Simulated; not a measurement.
# C3H7Ga: single points with varied inputs

How do the results and run time of C3H7Ga respond when the settings are drawn wide?

Program: an electronic-structure code, Gaussian basis. Level of theory: the settings change from run to run. These are calculated values, not measurements.

## 1. The relaxed structure

The structure was relaxed beforehand with PBE0-D4 in a triple-zeta def2 set.

SMILES `C/C=[CH]\[GaH2]`, 11 atoms, charge 0, spin multiplicity 1.

Atoms are counted from 1 here; the program's logs count them from 0.

Bond lengths: C1–C2 1.488 Å, C1–H5 1.090 Å, C1–H6 1.095 Å, C1–H7 1.095 Å, C2–C3 1.338 Å, C2–H8 1.092 Å, C3–Ga4 1.947 Å, C3–H9 1.089 Å, Ga4–H10 1.571 Å, Ga4–H11 1.571 Å. Angles: C2–C1–H5 112.3°, C2–C1–H6 110.4°, C2–C1–H7 110.4°, H5–C1–H6 108.6°, H5–C1–H7 108.6°, H6–C1–H7 106.3°, C1–C2–C3 127.2°, C1–C2–H8 114.3°, C3–C2–H8 118.5°, C2–C3–Ga4 126.8°, C2–C3–H9 116.0°, Ga4–C3–H9 117.2°, C3–Ga4–H10 122.3°, C3–Ga4–H11 118.5°, H10–Ga4–H11 119.2°.

Geometry (Å):

```xyz
11

C    -1.1675    1.0142    0.0743
C    -0.8861   -0.3985    0.4493
C     0.2568   -1.0713    0.2688
Ga    1.8942   -0.3958   -0.5407
H    -0.3093    1.4980   -0.3929
H    -2.0153    1.0650   -0.6168
H    -1.4566    1.5940    0.9571
H    -1.7257   -0.9138    0.9213
H     0.2624   -2.1042    0.6140
H     2.0198    1.0754   -1.0785
H     3.1272   -1.3630   -0.6560
```

## 2. PBE0/def2-TZVP

This run has coordinates scaled by 0.96, density fitting with def2-universal-jkfit, finite nuclei, D3(BJ) with three-body dispersion.

File in.yaml:

```yaml
crystal:
  periodic: [false, false, false]
  atoms:
    - {symbol: C, position_ang: [-1.120778, 0.973647, 0.071373]}
    - {symbol: C, position_ang: [-0.850671, -0.382522, 0.431301]}
    - {symbol: C, position_ang: [0.246537, -1.028402, 0.258088]}
    - {symbol: Ga, position_ang: [1.818405, -0.380000, -0.519096]}
    - {symbol: H, position_ang: [-0.296886, 1.438062, -0.377149]}
    - {symbol: H, position_ang: [-1.934641, 1.022404, -0.592163]}
    - {symbol: H, position_ang: [-1.398325, 1.530211, 0.918856]}
    - {symbol: H, position_ang: [-1.656678, -0.877293, 0.884432]}
    - {symbol: H, position_ang: [0.251892, -2.020003, 0.589430]}
    - {symbol: H, position_ang: [1.939051, 1.032382, -1.035363]}
    - {symbol: H, position_ang: [3.002104, -1.308488, -0.629718]}
basis:
  gaussian: {orbitals: def2-TZVP, fitting: {mean_field: def2-universal-jkfit}, nuclear_model: gaussian}
hamiltonian: {xc: {name: PBE0}, dispersion: d3bjatm}
output: {forces: true}
```

The run is started by

```bash
dft run in.yaml --threads 4 --pin off --events-out ev --progress --plain --max-ram 10444MiB
```

What it wrote, cut to the lines that bear on the results:

```text
Functional definition: PBE0
  name "PBE0"
  cite "Adamo & Barone, J. Chem. Phys. 110, 6158 (1999) doi:10.1063/1.478522"
  cite "Perdew, Burke & Ernzerhof, Phys. Rev. Lett. 77, 3865 (1996) doi:10.1103/PhysRevLett.77.3865"
  parent pbe
[...]
617 factors; integrals over basis functions are off by at most 5.4e-1 eV
[...]
mean field -55591.60975920 eV, -2042.9539773042 hartree, gradient 2.2e-5 eV, S^2 0.000000; 0 other end points of the search recorded, 0 dependent functions left out
[...]
reference -55591.60979250 eV, -2042.9539785277 hartree; 28, 28 occupied and 155, 155 virtual orbitals, 617 factors
Total energy: -55591.79608428 eV, -2042.9608246246 hartree
Atom 0 at    -1.120778     0.973647     0.071373 Å, force    -0.076943     0.392617    -0.103930 eV/Å
Atom 1 at    -0.850671    -0.382522     0.431301 Å, force    -1.471981     0.604251     0.320588 eV/Å
Atom 2 at     0.246537    -1.028402     0.258088 Å, force     1.925335    -0.915637    -0.376946 eV/Å
Atom 3 at     1.818405    -0.380000    -0.519096 Å, force     0.444317     0.145768    -0.207436 eV/Å
Atom 4 at    -0.296886     1.438062    -0.377149 Å, force     1.283364     0.803235    -0.725678 eV/Å
Atom 5 at    -1.934641     1.022404    -0.592163 Å, force    -1.302939     0.137381    -1.042674 eV/Å
Atom 6 at    -1.398325     1.530211     0.918856 Å, force    -0.466968     0.929164     1.312408 eV/Å
Atom 7 at    -1.656678    -0.877293     0.884432 Å, force    -1.344264    -0.815022     0.751953 eV/Å
Atom 8 at     0.251892    -2.020003     0.589430 Å, force     0.057110    -1.622918     0.525253 eV/Å
Atom 9 at     1.939051     1.032382    -1.035363 Å, force     0.112609     0.967601    -0.364266 eV/Å
Atom 10 at     3.002104    -1.308488    -0.629718 Å, force     0.840361    -0.626440    -0.089272 eV/Å
Dipole moment:    -0.298559     0.048818     0.089829 e Å
```

Wall time 1.4 s (4 threads of Intel Xeon 6975P-C, shared host).

Largest force 2.165 eV/Å, dipole 1.52 D.

## 3. revPBE/def2-SVP

Set apart from the defaults: a point charge of 2.00 e beside it.

File in.yaml:

```yaml
crystal:
  periodic: [false, false, false]
  atoms:
    - {symbol: C, position_ang: [-1.167478, 1.014216, 0.074347]}
    - {symbol: C, position_ang: [-0.886115, -0.398461, 0.449272]}
    - {symbol: C, position_ang: [0.256809, -1.071252, 0.268842]}
    - {symbol: Ga, position_ang: [1.894172, -0.395834, -0.540725]}
    - {symbol: H, position_ang: [-0.309256, 1.497982, -0.392863]}
    - {symbol: H, position_ang: [-2.015251, 1.065004, -0.616837]}
    - {symbol: H, position_ang: [-1.456589, 1.593970, 0.957141]}
    - {symbol: H, position_ang: [-1.725707, -0.913847, 0.921283]}
    - {symbol: H, position_ang: [0.262388, -2.104169, 0.613990]}
    - {symbol: H, position_ang: [2.019845, 1.075398, -1.078503]}
    - {symbol: H, position_ang: [3.127192, -1.363008, -0.655956]}
basis:
  gaussian: {orbitals: def2-SVP, point_charges: [{charge: 2.00, position_ang: [6.452, 0.755, -0.951]}]}
hamiltonian: {xc: {name: revPBE}}
output: {forces: true}
```

Same command.

What it wrote, cut to the lines that bear on the results:

```text
Functional definition: revPBE
  name "revPBE"
  cite "Zhang & Yang, Phys. Rev. Lett. 80, 890 (1998) doi:10.1103/PhysRevLett.80.890"
  cite "Perdew, Burke & Ernzerhof, Phys. Rev. Lett. 77, 3865 (1996) doi:10.1103/PhysRevLett.77.3865"
[...]
1235 factors; their error is unknown
[...]
mean field -55588.91015225 eV, -2042.8547685787 hartree, gradient 1.3e-5 eV, S^2 0.000000; 0 other end points of the search recorded, 0 dependent functions left out
[...]
reference -55588.91020398 eV, -2042.8547704797 hartree; 28, 28 occupied and 81, 81 virtual orbitals, 1235 factors
Total energy: -55588.91020398 eV, -2042.8547704797 hartree
Atom 0 at    -1.167478     1.014216     0.074347 Å, force     0.072763    -0.225553     0.048802 eV/Å
Atom 1 at    -0.886115    -0.398461     0.449272 Å, force    -0.788420     0.989967    -0.047784 eV/Å
Atom 2 at     0.256809    -1.071252     0.268842 Å, force     1.375425    -0.513623    -0.296282 eV/Å
Atom 3 at     1.894172    -0.395834    -0.540725 Å, force    -0.949327    -0.086204     0.238552 eV/Å
Atom 4 at    -0.309256     1.497982    -0.392863 Å, force     0.393759     0.315824    -0.261920 eV/Å
Atom 5 at    -2.015251     1.065004    -0.616837 Å, force    -0.456774     0.045288    -0.310043 eV/Å
Atom 6 at    -1.456589     1.593970     0.957141 Å, force    -0.211199     0.288062     0.430936 eV/Å
Atom 7 at    -1.725707    -0.913847     0.921283 Å, force    -0.377484    -0.320281     0.249068 eV/Å
Atom 8 at     0.262388    -2.104169     0.613990 Å, force     0.135937    -0.561239     0.115440 eV/Å
Atom 9 at     2.019845     1.075398    -1.078503 Å, force     0.429692     0.344783    -0.124690 eV/Å
Atom 10 at     3.127192    -1.363008    -0.655956 Å, force     0.788701    -0.118590    -0.027242 eV/Å
Dipole moment:    -1.044828     0.010216     0.249431 e Å
```

Run time: 0.85 s. Hardware: 4 threads of Intel Xeon 6975P-C, shared host.

Largest force 1.498 eV/Å, dipole 5.16 D.

## 4. BCCD(T)/def2-SVP

Set apart from the defaults: density fitting with cc-pVTZ-jkfit, high accuracy.

Edit in.yaml of step 3 so:

```diff
@@ -15,4 +15,5 @@
 basis:
-  gaussian: {orbitals: def2-SVP, point_charges: [{charge: 2.00, position_ang: [6.452, 0.755, -0.951]}]}
-hamiltonian: {xc: {name: revPBE}}
-output: {forces: true}
+  gaussian: {orbitals: def2-SVP, fitting: {mean_field: cc-pVTZ-jkfit}}
+hamiltonian: {xc: {name: HF}}
+correlation: {method: bccd_t}
+accuracy: high
```

The command is unchanged.

What it wrote, cut to the lines that bear on the results:

```text
Functional definition: HF
  name "HF"
  cite "Fock, Z. Phys. 61, 126 (1930) doi:10.1007/BF01340294"
  parent pbe
[...]
654 factors; integrals over basis functions are off by at most 1.5e-1 eV
[...]
mean field -55526.32544545 eV, -2040.5548230253 hartree, gradient 1.2e-8 eV, S^2 0.000000; 0 other end points of the search recorded, 0 dependent functions left out
12 core orbitals not correlated: weight in the atoms' cores, before any rotation towards them, 1.000 or more for the frozen orbitals, at most 0.000 for the correlated occupied ones
reference -55526.32544545 eV, -2040.5548230253 hartree; 16, 16 occupied and 81, 81 virtual orbitals, 654 factors
second order -17.09090073 eV of doubles, -0.00000000 eV of singles
cycle   1  -17.34332609 eV  change   -2.5e-1 eV  update   1.0e-1
[...]
cycle  21  -18.04798731 eV  change    1.1e-9 eV  update   1.4e-9
perturbative correction -0.69277474 eV, -0.0254590023 hartree
Total energy: -55545.06620751 eV, -2041.2435333279 hartree
```

It took 7 s on 4 threads of Intel Xeon 6975P-C, shared host; peak memory 0.82 GiB.

## 5. r2SCANh/aug-cc-pVDZ

This run has multiplicity 3, density fitting with def2-universal-jkfit, relativity set to scalar.

Edit in.yaml of step 4 so:

```diff
@@ -15,5 +15,5 @@
 basis:
-  gaussian: {orbitals: def2-SVP, fitting: {mean_field: cc-pVTZ-jkfit}}
-hamiltonian: {xc: {name: HF}}
-correlation: {method: bccd_t}
-accuracy: high
+  gaussian: {orbitals: aug-cc-pVDZ, fitting: {mean_field: def2-universal-jkfit}}
+magnetization: {spin_polarized: true, initial_magnetization: 2}
+hamiltonian: {xc: {name: r2SCANh}, pseudopotentials: {relativity: scalar}}
+output: {forces: true}
```

Same command.

What it wrote, cut to the lines that bear on the results:

```text
Functional definition: r2SCANh
  name "r2SCANh"
  cite "Bursch, Neugebauer, Ehlert & Grimme, J. Chem. Phys. 156, 134105 (2022) doi:10.1063/5.0086040"
  cite "Furness, Kaplan, Ning, Perdew & Sun, J. Phys. Chem. Lett. 11, 8208 (2020) doi:10.1021/acs.jpclett.0c02405"
  cite "Furness, Kaplan, Ning, Perdew & Sun, J. Phys. Chem. Lett. 11, 9248 (2020) doi:10.1021/acs.jpclett.0c03077"
  parent r2scan
[...]
617 factors; integrals over basis functions are off by at most 3.6e-1 eV
[...]
mean field -56005.53938570 eV, -2058.1656105064 hartree, gradient 3.8e-5 eV, S^2 2.010910; 2 other end points of the search recorded, 0 dependent functions left out
[...]
reference -56005.53943184 eV, -2058.1656122020 hartree; 29, 27 occupied and 139, 141 virtual orbitals, 617 factors
Total energy: -56005.53943184 eV, -2058.1656122020 hartree
Relativity: scalar
[...]
Atom 1 at    -0.886115    -0.398461     0.449272 Å, force    -7.134550     3.664446     1.306895 eV/Å
Atom 2 at     0.256809    -1.071252     0.268842 Å, force     7.285720    -2.702527    -1.684090 eV/Å
Atom 3 at     1.894172    -0.395834    -0.540725 Å, force     0.112417    -0.366637     0.083592 eV/Å
Atom 4 at    -0.309256     1.497982    -0.392863 Å, force     0.137469     0.048934    -0.065394 eV/Å
Atom 5 at    -2.015251     1.065004    -0.616837 Å, force    -0.237679     0.057057    -0.136866 eV/Å
Atom 6 at    -1.456589     1.593970     0.957141 Å, force    -0.121968     0.166347     0.188765 eV/Å
Atom 7 at    -1.725707    -0.913847     0.921283 Å, force    -0.162021     0.008909     0.054993 eV/Å
Atom 8 at     0.262388    -2.104169     0.613990 Å, force     0.076373    -0.184056     0.034252 eV/Å
Atom 9 at     2.019845     1.075398    -1.078503 Å, force    -0.160120    -0.239417     0.137017 eV/Å
Atom 10 at     3.127192    -1.363008    -0.655956 Å, force    -0.269777     0.102916     0.061848 eV/Å
Dipole moment:    -0.658544     0.004403     0.232770 e Å
```

Run time: 6.5 s. Hardware: 4 threads of Intel Xeon 6975P-C, shared host; peak memory 0.51 GiB.

Largest force 8.126 eV/Å, dipole 3.35 D, ⟨S²⟩ 2.011.

## 6. wB97/def2-SVP

This run has charge +1, multiplicity 2, restricted open-shell orbitals.

Edit in.yaml of step 5 so:

```diff
@@ -15,5 +15,6 @@
 basis:
-  gaussian: {orbitals: aug-cc-pVDZ, fitting: {mean_field: def2-universal-jkfit}}
-magnetization: {spin_polarized: true, initial_magnetization: 2}
-hamiltonian: {xc: {name: r2SCANh}, pseudopotentials: {relativity: scalar}}
+  gaussian: {orbitals: def2-SVP}
+total_charge: 1
+magnetization: {spin_polarized: false, initial_magnetization: 1}
+hamiltonian: {xc: {name: wB97}}
 output: {forces: true}
```

Same command.

What it wrote, cut to the lines that bear on the results:

```text
Functional definition: wB97
  name "wB97"
  cite "Chai & Head-Gordon, J. Chem. Phys. 128, 084106 (2008) doi:10.1063/1.2834918"
  cite "Becke, J. Chem. Phys. 107, 8554 (1997) doi:10.1063/1.475007"
[...]
  # The coefficients of nought are those of the uniform gas.
[...]
      + integral(e_c_pw_opposite_spin*poly(b97_u_opposite, 1, cos1, cos2, cos3, cos4))
1235 factors; their error is unknown
391 factors; integrals over basis functions are off by at most 1.6e-5 eV
[...]
mean field -55586.79210347 eV, -2042.7769317217 hartree, gradient 1.7e-6 eV, S^2 0.750000; 4 other end points of the search recorded, 0 dependent functions left out
[...]
reference -55586.79209273 eV, -2042.7769313268 hartree; 28, 27 occupied and 81, 82 virtual orbitals, 1235 factors
Total energy: -55586.79209273 eV, -2042.7769313268 hartree
Atom 0 at    -1.167478     1.014216     0.074347 Å, force     1.073261    -0.961597    -0.056955 eV/Å
Atom 1 at    -0.886115    -0.398461     0.449272 Å, force    -4.590823     3.301855     0.522350 eV/Å
Atom 2 at     0.256809    -1.071252     0.268842 Å, force     3.121063    -2.246649    -0.354828 eV/Å
Atom 3 at     1.894172    -0.395834    -0.540725 Å, force     2.268423     0.629043    -1.018426 eV/Å
Atom 4 at    -0.309256     1.497982    -0.392863 Å, force     0.260242     0.169515    -0.149809 eV/Å
Atom 5 at    -2.015251     1.065004    -0.616837 Å, force    -0.526319    -0.103212    -0.107140 eV/Å
Atom 6 at    -1.456589     1.593970     0.957141 Å, force    -0.338154     0.074892     0.422980 eV/Å
Atom 7 at    -1.725707    -0.913847     0.921283 Å, force    -0.336951    -0.204907     0.189284 eV/Å
Atom 8 at     0.262388    -2.104169     0.613990 Å, force    -0.064769    -0.429353     0.167101 eV/Å
Atom 9 at     2.019845     1.075398    -1.078503 Å, force    -0.368484    -0.281652     0.225836 eV/Å
Atom 10 at     3.127192    -1.363008    -0.655956 Å, force    -0.497487     0.052064     0.159607 eV/Å
Dipole moment:    -1.137579    -0.092180     0.435632 e Å
```

It took 9.5 s on 4 threads of Intel Xeon 6975P-C, shared host.

Largest force 5.679 eV/Å.

## 7. BHLYP/aug-cc-pVTZ

Set apart from the defaults: D4 dispersion.

Edit in.yaml of step 6 so:

```diff
@@ -15,6 +15,3 @@
 basis:
-  gaussian: {orbitals: def2-SVP}
-total_charge: 1
-magnetization: {spin_polarized: false, initial_magnetization: 1}
-hamiltonian: {xc: {name: wB97}}
-output: {forces: true}
+  gaussian: {orbitals: aug-cc-pVTZ}
+hamiltonian: {xc: {name: BHLYP}, dispersion: d4}
```

Launched as before.

What it wrote:

```text
Functional definition: BHLYP
  name "BHLYP"
  cite "Becke, J. Chem. Phys. 98, 1372 (1993) doi:10.1063/1.464304"
  cite "Becke, Phys. Rev. A 38, 3098 (1988) doi:10.1103/PhysRevA.38.3098"
  cite "Lee, Yang & Parr, Phys. Rev. B 37, 785 (1988) doi:10.1103/PhysRevB.37.785"
  parameter a = 0.5
  exchange = (1 - a)*b88_x + a*exact_x
  correlation = lyp_c
1643 factors; their error is unknown
mean field evaluation 1: about -55593.5091 eV, gradient 5.6e1 eV
mean field evaluation 2: about -55593.0690 eV, gradient 5.5e1 eV
mean field evaluation 4: about -55601.0046 eV, gradient 2.7e0 eV
mean field evaluation 8: about -55601.0223 eV, gradient 4.2e-2 eV
mean field evaluation 16: about -55601.5042 eV, gradient 4.1e-5 eV
mean field -55601.50420526 eV, -2043.3175914903 hartree, gradient 3.5e-5 eV, S^2 0.000000; 0 other end points of the search recorded, 0 dependent functions left out
reference -55601.50443174 eV, -2043.3175998131 hartree; 28, 28 occupied and 330, 330 virtual orbitals, 1643 factors
Total energy: -55601.77423396 eV, -2043.3275148619 hartree
```

Wall time 3.7 s (4 threads of Intel Xeon 6975P-C, shared host); peak memory 0.95 GiB.

## 8. B3LYP5/aug-cc-pVTZ

Options: atoms shaken by 0.08 Å.

File in.yaml:

```yaml
crystal:
  periodic: [false, false, false]
  atoms:
    - {symbol: C, position_ang: [-1.215259, 0.972698, 0.083643]}
    - {symbol: C, position_ang: [-0.851244, -0.400597, 0.527375]}
    - {symbol: C, position_ang: [0.334042, -1.062345, 0.303829]}
    - {symbol: Ga, position_ang: [1.872178, -0.378129, -0.485874]}
    - {symbol: H, position_ang: [-0.242831, 1.487056, -0.511290]}
    - {symbol: H, position_ang: [-1.960943, 1.151398, -0.609553]}
    - {symbol: H, position_ang: [-1.391519, 1.744359, 0.996360]}
    - {symbol: H, position_ang: [-1.867074, -0.919048, 0.922390]}
    - {symbol: H, position_ang: [0.285609, -2.009254, 0.594508]}
    - {symbol: H, position_ang: [2.020901, 1.089059, -1.049795]}
    - {symbol: H, position_ang: [3.226181, -1.369496, -0.565604]}
basis:
  gaussian: {orbitals: aug-cc-pVTZ}
hamiltonian: {xc: {name: B3LYP5}}
```

The command is unchanged.

What it wrote, cut to the lines that bear on the results:

```text
Functional definition: B3LYP5
  name "B3LYP5"
  cite "Stephens, Devlin, Chabalowski & Frisch, J. Phys. Chem. 98, 11623 (1994) doi:10.1021/j100096a001"
  cite "Becke, Phys. Rev. A 38, 3098 (1988) doi:10.1103/PhysRevA.38.3098"
  cite "Lee, Yang & Parr, Phys. Rev. B 37, 785 (1988) doi:10.1103/PhysRevB.37.785"
  cite "Vosko, Wilk & Nusair, Can. J. Phys. 58, 1200 (1980) doi:10.1139/p80-159"
[...]
1518 factors; their error is unknown
[...]
mean field -55598.80195645 eV, -2043.2182856780 hartree, gradient 3.5e-5 eV, S^2 0.000000; 0 other end points of the search recorded, 0 dependent functions left out
reference -55598.80229208 eV, -2043.2182980123 hartree; 28, 28 occupied and 330, 330 virtual orbitals, 1518 factors
Total energy: -55598.80229208 eV, -2043.2182980123 hartree
```

Run time: 3.4 s. Hardware: 4 threads of Intel Xeon 6975P-C, shared host; peak memory 0.92 GiB.

## 9. B97/def2-mTZVP

Options: a point charge of 0.50 e beside it, the search for lower states set to full.

File in.yaml:

```yaml
crystal:
  periodic: [false, false, false]
  atoms:
    - {symbol: C, position_ang: [-1.167478, 1.014216, 0.074347]}
    - {symbol: C, position_ang: [-0.886115, -0.398461, 0.449272]}
    - {symbol: C, position_ang: [0.256809, -1.071252, 0.268842]}
    - {symbol: Ga, position_ang: [1.894172, -0.395834, -0.540725]}
    - {symbol: H, position_ang: [-0.309256, 1.497982, -0.392863]}
    - {symbol: H, position_ang: [-2.015251, 1.065004, -0.616837]}
    - {symbol: H, position_ang: [-1.456589, 1.593970, 0.957141]}
    - {symbol: H, position_ang: [-1.725707, -0.913847, 0.921283]}
    - {symbol: H, position_ang: [0.262388, -2.104169, 0.613990]}
    - {symbol: H, position_ang: [2.019845, 1.075398, -1.078503]}
    - {symbol: H, position_ang: [3.127192, -1.363008, -0.655956]}
basis:
  gaussian: {orbitals: def2-mTZVP, point_charges: [{charge: 0.50, position_ang: [5.779, 0.180, -0.917]}]}
hamiltonian: {xc: {name: B97}}
scf: {lower_state_search: full}
output: {forces: true}
```

Launched as before.

What it wrote, cut to the lines that bear on the results:

```text
Functional definition: B97
  name "B97"
  cite "Becke, J. Chem. Phys. 107, 8554 (1997) doi:10.1063/1.475007"
[...]
      + integral(e_c_pw_opposite_spin*poly(b97_u_opposite, cos0, cos1, cos2))
1111 factors; integrals over basis functions are off by at most 1.0e-3 eV
[...]
mean field -55599.45870741 eV, -2043.2424208305 hartree, gradient 2.6e-5 eV, S^2 0.000000; 0 other end points of the search recorded, 0 dependent functions left out
[...]
reference -55599.45873620 eV, -2043.2424218887 hartree; 28, 28 occupied and 86, 86 virtual orbitals, 1111 factors
Total energy: -55599.45873620 eV, -2043.2424218887 hartree
Atom 0 at    -1.167478     1.014216     0.074347 Å, force    -0.072377     0.193771    -0.040607 eV/Å
Atom 1 at    -0.886115    -0.398461     0.449272 Å, force    -0.241632     0.047693     0.073205 eV/Å
Atom 2 at     0.256809    -1.071252     0.268842 Å, force     0.305856    -0.318922    -0.000130 eV/Å
Atom 3 at     1.894172    -0.395834    -0.540725 Å, force    -0.349256     0.042628     0.040777 eV/Å
Atom 4 at    -0.309256     1.497982    -0.392863 Å, force    -0.015945     0.058456    -0.017539 eV/Å
Atom 5 at    -2.015251     1.065004    -0.616837 Å, force    -0.036909     0.019931    -0.032917 eV/Å
Atom 6 at    -1.456589     1.593970     0.957141 Å, force    -0.017895     0.041296     0.032689 eV/Å
Atom 7 at    -1.725707    -0.913847     0.921283 Å, force    -0.022280    -0.030061     0.018314 eV/Å
Atom 8 at     0.262388    -2.104169     0.613990 Å, force     0.024081    -0.057465     0.006564 eV/Å
Atom 9 at     2.019845     1.075398    -1.078503 Å, force     0.168698     0.115458    -0.055932 eV/Å
Atom 10 at     3.127192    -1.363008    -0.655956 Å, force     0.344048    -0.067195    -0.013199 eV/Å
Dipole moment:    -0.520623     0.048286     0.133472 e Å
```

It took 2.5 s on 4 threads of Intel Xeon 6975P-C, shared host.

Largest force 0.442 eV/Å, dipole 2.59 D.

## 10. The runs in one table

| level | charge | multiplicity | geometry | functions | energy (eV) | time |
| --- | --- | --- | --- | --- | --- | --- |
| PBE0/def2-TZVP | 0 | 1 | scaled | 183 | -55591.796 | 1.4 s |
| revPBE/def2-SVP | 0 | 1 | relaxed, point charge | 109 | -55588.910 | 0.85 s |
| BCCD(T)/def2-SVP | 0 | 1 | relaxed | 109 | -55545.066 | 7 s |
| r2SCANh/aug-cc-pVDZ | 0 | 3 | relaxed | 168 | -56005.539 | 6.5 s |
| wB97/def2-SVP | 1 | 2 | relaxed | 109 | -55586.792 | 9.5 s |
| BHLYP/aug-cc-pVTZ | 0 | 1 | relaxed | 358 | -55601.774 | 3.7 s |
| B3LYP5/aug-cc-pVTZ | 0 | 1 | shaken | 358 | -55598.802 | 3.4 s |
| B97/def2-mTZVP | 0 | 1 | relaxed, point charge | 114 | -55599.459 | 2.5 s |

## 11. Outcome

```
                                         quantity                    value
                                             runs                        8
                                         quickest  revPBE/def2-SVP, 0.85 s
                                          slowest     wB97/def2-SVP, 9.5 s
spread of total energies, same state and geometry                  56.7 eV
```

**Reading.** wB97/def2-SVP took 11 times as long as revPBE/def2-SVP. The jobs differ in tasks and options as well as level. 
